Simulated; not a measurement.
# GaP: a line through an energy map, part 2 of 2

One line of a two-coordinate grid on GaP (P6_3mc, No. 186; 4 atoms in the cell): shift of P3 along [0 0 1] is varied, at c/a of the conventional cell at fixed volume = 1.648.

DFT PBEsol, scalar-relativistic, plane waves, PAW. The steps go on from the part before.

### 7 Point (0.070 Å, 1.648)

File input.yaml:

```yaml
crystal:
  lattice:
    - [3.8328272911, 0.0, 0.0]
    - [-1.9164136455, 3.3193258024, 0.0]
    - [0.0, 0.0, 6.3183073272]
  atoms:
    - { symbol: Ga, position: [0.6666666667, 0.3333333333, 0.5000601198] }
    - { symbol: Ga, position: [0.3333333333, 0.6666666667, 6.01198e-05] }
    - { symbol: P, position: [0.6666666667, 0.3333333333, 0.8850979319] }
    - { symbol: P, position: [0.3333333333, 0.6666666667, 0.3850979319] }
basis:
  ecutwfc: 420
kpoints:
  mp_grid: { grid: [9, 9, 4] }
hamiltonian:
  xc: pbesol
scf:
  occupations: { method: gaussian, width: 0.05 }
output:
  forces: true
  stress: true
  eigenvalues: true
  write_density: true
  write_potential: true
  elf: true
  volumetric_format: npy
```

Command:

```
> dft run input.yaml --threads 1 --pin off --max-ram 2048MiB --backend cpu --events-out ev --progress --plain --runs-dir out
```

The program printed, shortened:

```text
[...]
SCF converged after 7 iterations
Free energy (F): -8968.035384 eV
[...]
E sigma→0 (E₀):  -8968.035384 eV
Fermi energy:    7.780769 eV
[...]
--- Forces (eV/Å), atoms counted from 1 ---
  atom   1  Ga    -0.00000000     0.00000000     0.61572208
  atom   2  Ga     0.00000000    -0.00000000     0.61572208
  atom   3  P      0.00000000     0.00000000    -0.61572027
  atom   4  P      0.00000000    -0.00000000    -0.61572027
[...]
--- Stress (GPa, compression-positive) ---
        1.345449      -0.000000       0.000000
       -0.000000       1.345449       0.000000
        0.000000       0.000000      -1.917640
  P = ⅓ Tr σ = 0.2578 GPa (2.578 kbar)
--- Band table (eV; the first three rows and the last of 36) ---
  k-point 0: bands = ["-7.5797", "-7.4969", "-7.4969", "-7.4891", "-7.4843", "-7.4843", "-7.4026", "-7.4026", "-7.3816", "-7.3816", "-5.5060", "-3.4960", "0.5907", "5.8746", "5.8746", "7.0689", "7.0689", "7.2321", "8.3294", "9.0218", "10.7714", "10.7714"]
[...]
```

It took 3.7 s on 1 thread of Intel Xeon 6975P-C (Granite Rapids), shared host; peak memory 0.41 GiB.

Density in a lattice plane of the grid's cell (edges 3.83 and 6.32 Å, at 0.333 of the third edge), which holds Ga and P.

Values in e/Å³, 12 rows by 8 columns:
```
 0.31  0.19  0.21  0.41  0.74  0.24  0.40  0.66
 0.21  0.10  0.12  0.30  0.64  0.40  0.50  0.54
 0.10  0.05  0.06  0.15  0.40  0.68  0.62  0.30
 0.08  0.04  0.04  0.11  0.26  0.46  0.41  0.20
 0.13  0.09  0.09  0.18  0.60  3.48  2.12  0.38
 0.27  0.20  0.21  0.32  1.56 34.71 16.72  0.79
 0.31  0.30  0.30  0.33  0.64  3.46  2.11  0.46
 0.21  0.24  0.24  0.20  0.19  0.25  0.23  0.19
 0.10  0.13  0.13  0.09  0.07  0.05  0.06  0.07
 0.08  0.10  0.09  0.07  0.06  0.05  0.05  0.06
 0.13  0.14  0.14  0.13  0.16  0.19  0.18  0.15
 0.26  0.22  0.23  0.30  0.50  0.60  0.60  0.42
```
Columns run along the first of these edges and rows up along the second, over one cell in 8 and 12 even steps from the bottom left corner. Atoms in the plane (fractional): Ga at (0.67, 0.50), P at (0.67, 0.89).

ELF in the same plane.

Ten even steps from ' ' (0.00) to '@' (0.90):
```
##==::--++##@@@@++..::##@@@@
##==----++%%@@%%::    --@@@@
**==::::++##%%##::    --%%%%
++::....--**##%%##****%%%%##
--..    ..==##%%@@@@@@@@%%**
..      ..::++##%%%%%%%%**==
..      ..::--==========----
::::....::::::::::....::::::
==========--::::      ..::--
++********++--..  ::..  ::--
##########**--::      ..::==
############==--::..::::--++
**##****##**++--::::::::--++
++++****++++--::::::::::::==
--==++++==--....        ..::
..------::..              ..
..::::::::..................
::::::::::::----========--::
==::::::--==**############++
++--::::==**%%@@%%####%%@@%%
```
Columns run along the first of these edges and rows up along the second, over one cell in 14 and 20 even steps from the bottom left corner. Atoms in the plane (fractional): Ga at (0.67, 0.50), P at (0.67, 0.89).

Both are smooth fields of the valence electrons: close to the nuclei they are not physical.

Outside the cores ELF peaks at 0.91 on the P–Ga line, 0.8 Å from P.

Energy on the map's scale: 11 meV/atom.

### 8 Grid point (0.141 Å, 1.648)

File input.yaml:

```yaml
crystal:
  lattice:
    - [3.8328272911, 0.0, 0.0]
    - [-1.9164136455, 3.3193258024, 0.0]
    - [0.0, 0.0, 6.3183073272]
  atoms:
    - { symbol: Ga, position: [0.6666666667, 0.3333333333, 0.5000601198] }
    - { symbol: Ga, position: [0.3333333333, 0.6666666667, 6.01198e-05] }
    - { symbol: P, position: [0.6666666667, 0.3333333333, 0.8962559837] }
    - { symbol: P, position: [0.3333333333, 0.6666666667, 0.3962559837] }
basis:
  ecutwfc: 420
kpoints:
  mp_grid: { grid: [9, 9, 4] }
hamiltonian:
  xc: pbesol
scf:
  occupations: { method: gaussian, width: 0.05 }
output:
  forces: true
  stress: true
  eigenvalues: true
```

Command:

```
> dft run input.yaml --threads 1 --pin off --max-ram 2048MiB --backend cpu --events-out ev --progress --plain --runs-dir out
```

The program printed, shortened:

```text
Warning: RAYON_NUM_THREADS=1 ignored (pool sized by the plan → 1); use --threads N
[...]
[... 4 set-up lines as earlier in the session ...]
[...]
Crystal: 4 atoms, lattice volume = 80.384 Å³
Basis set: ecut = 420 eV, 1581 PW (Γ), exchange–correlation on 54×54×90 points (8 copies of the dense FFT grid, shifted against one another)
Bands: 22, of which v1, the nominal top of the filled ones, is band 18 counted from 1 (17 counted from 0)
[... 2 set-up lines as earlier in the session ...]
k-points: 36 of 324 (time reversal used)
[...]
SCF iter   1: F=—  HF=-8967.925962 eV  |F-HF|=—  |Δ(HF+E_count)|=         —  Δρ=4.38e-3  dr2=2.43e-2  ethr=1.77e-3  ⟨swp⟩=6.4  Hψ=4031  notcnv=0
[...]
SCF iter   7: F=-8967.914472 eV  HF=-8967.914472 eV  |F-HF|=1.72e-8  |Δ(HF+E_count)|=   8.12e-7  Δρ=3.44e-6  dr2=1.09e-8  ethr=2.78e-10  ⟨swp⟩=7.4  Hψ=3916  notcnv=0
[...]
SCF converged after 7 iterations
Free energy (F): -8967.914472 eV
[...]
E sigma→0 (E₀):  -8967.914472 eV
Fermi energy:    7.808018 eV
[...]
--- Forces (eV/Å), atoms counted from 1 ---
  atom   1  Ga     0.00000000    -0.00000000     1.07408792
  atom   2  Ga    -0.00000000    -0.00000000     1.07408792
  atom   3  P      0.00000000     0.00000000    -1.07408586
  atom   4  P     -0.00000000     0.00000000    -1.07408586
[...]
--- Stress (GPa, compression-positive) ---
        2.692519      -0.000000       0.000000
       -0.000000       2.692519       0.000000
        0.000000       0.000000      -3.083648
  P = ⅓ Tr σ = 0.7671 GPa (7.671 kbar)
--- Band table (eV; the first three rows and the last of 36) ---
[... band rows left out ...]
[...]
```

Wall time 3 s (1 thread of Intel Xeon 6975P-C (Granite Rapids), shared host); peak memory 0.39 GiB.

That is 42 meV/atom from the zero.

### 9 Point (0.211 Å, 1.648)

input.yaml: that of step 8 with these lines changed.

```diff
@@ -8,4 +8,4 @@
     - { symbol: Ga, position: [0.3333333333, 0.6666666667, 6.01198e-05] }
-    - { symbol: P, position: [0.6666666667, 0.3333333333, 0.8962559837] }
-    - { symbol: P, position: [0.3333333333, 0.6666666667, 0.3962559837] }
+    - { symbol: P, position: [0.6666666667, 0.3333333333, 0.9074140354] }
+    - { symbol: P, position: [0.3333333333, 0.6666666667, 0.4074140354] }
 basis:
```

Command:

```
> dft run input.yaml --threads 1 --pin off --max-ram 2048MiB --backend cpu --events-out ev --progress --plain --runs-dir out
```

The program printed, shortened:

```text
[...]
SCF converged after 7 iterations
Free energy (F): -8967.739345 eV
[...]
E sigma→0 (E₀):  -8967.739345 eV
Fermi energy:    7.815263 eV
[...]
--- Forces (eV/Å), atoms counted from 1 ---
  atom   1  Ga     0.00000000     0.00000000     1.38664619
  atom   2  Ga     0.00000000     0.00000000     1.38664619
  atom   3  P      0.00000000     0.00000000    -1.38663983
  atom   4  P     -0.00000000    -0.00000000    -1.38663983
[...]
--- Stress (GPa, compression-positive) ---
        3.993025      -0.000000       0.000000
       -0.000000       3.993025       0.000000
        0.000000       0.000000      -3.657922
  P = ⅓ Tr σ = 1.4427 GPa (14.427 kbar)
--- Band table (eV; the first three rows and the last of 36) ---
  k-point 0: bands = ["-7.6627", "-7.5760", "-7.5760", "-7.5733", "-7.5672", "-7.5672", "-7.4702", "-7.4702", "-7.4493", "-7.4493", "-5.5130", "-3.6650", "1.0656", "5.7754", "5.7754", "6.8394", "6.8394", "7.5745", "8.0560", "9.0877", "10.7768", "10.7768"]
[...]
```

It took 3 s on 1 thread of Intel Xeon 6975P-C (Granite Rapids), shared host; peak memory 0.39 GiB.

On the map this point reads 85 meV/atom.

### 10 What came out

This closing draws on all 2 parts.

```
shift of P3 along [0 0 1], its symmetry partners moved as symmetry demands (measured in the relaxed cell) (Å)  step  energy (meV/atom)  slope (meV/atom per Å)  pressure (GPa)  band gap on the k-mesh (eV)  largest force on an atom (eV/Å)
                                                                                                       −0.282     3                271                   −2222            3.71                         0.71                             4.44
                                                                                                       −0.211     4                141                   −1487            1.81                         1.03                             2.97
                                                                                                       −0.141     5                 58                    −885            0.66                         1.22                             1.77
                                                                                                       −0.070     6                 13                    −394            0.10                         1.33                             0.79
                                                                                                        0.000     –                  0                       0            0.00                         1.29                             0.00
                                                                                                        0.070     7                 11                     308            0.26                         1.10                             0.62
                                                                                                        0.141     8                 42                     537            0.77                         0.76                             1.07
                                                                                                        0.211     9                 85                     693            1.44                         0.48                             1.39
                                                                                                        0.282     –                138                     783            2.21                         0.27                             1.56
```

Energies count from the relaxed crystal. Rows without a step come from runs not printed here or follow by symmetry. Slopes come from the forces (and the stress, where the cell changes), not from differences of energies.

The lowest point of the line is at 0.000 Å, 0 meV/atom from the zero. A fit to energies and slopes at the lowest point and its two neighbours puts the minimum at 0.0000 Å, with a curvature of about 5000 meV/atom per Å². The well is lopsided: two grid steps out, the energy rises by 58 meV/atom towards smaller values and 42 meV/atom towards larger ones. The highest point computed, at −0.282 Å, lies 271 meV/atom above the lowest. This is one cut through a surface in two coordinates; it holds the lowest point sampled, which need not be a minimum. The gap on the mesh closes on part of the grid.

These are semilocal Kohn-Sham gaps, which aren't the measured quantity. Such gaps usually fall short of the measured ones.
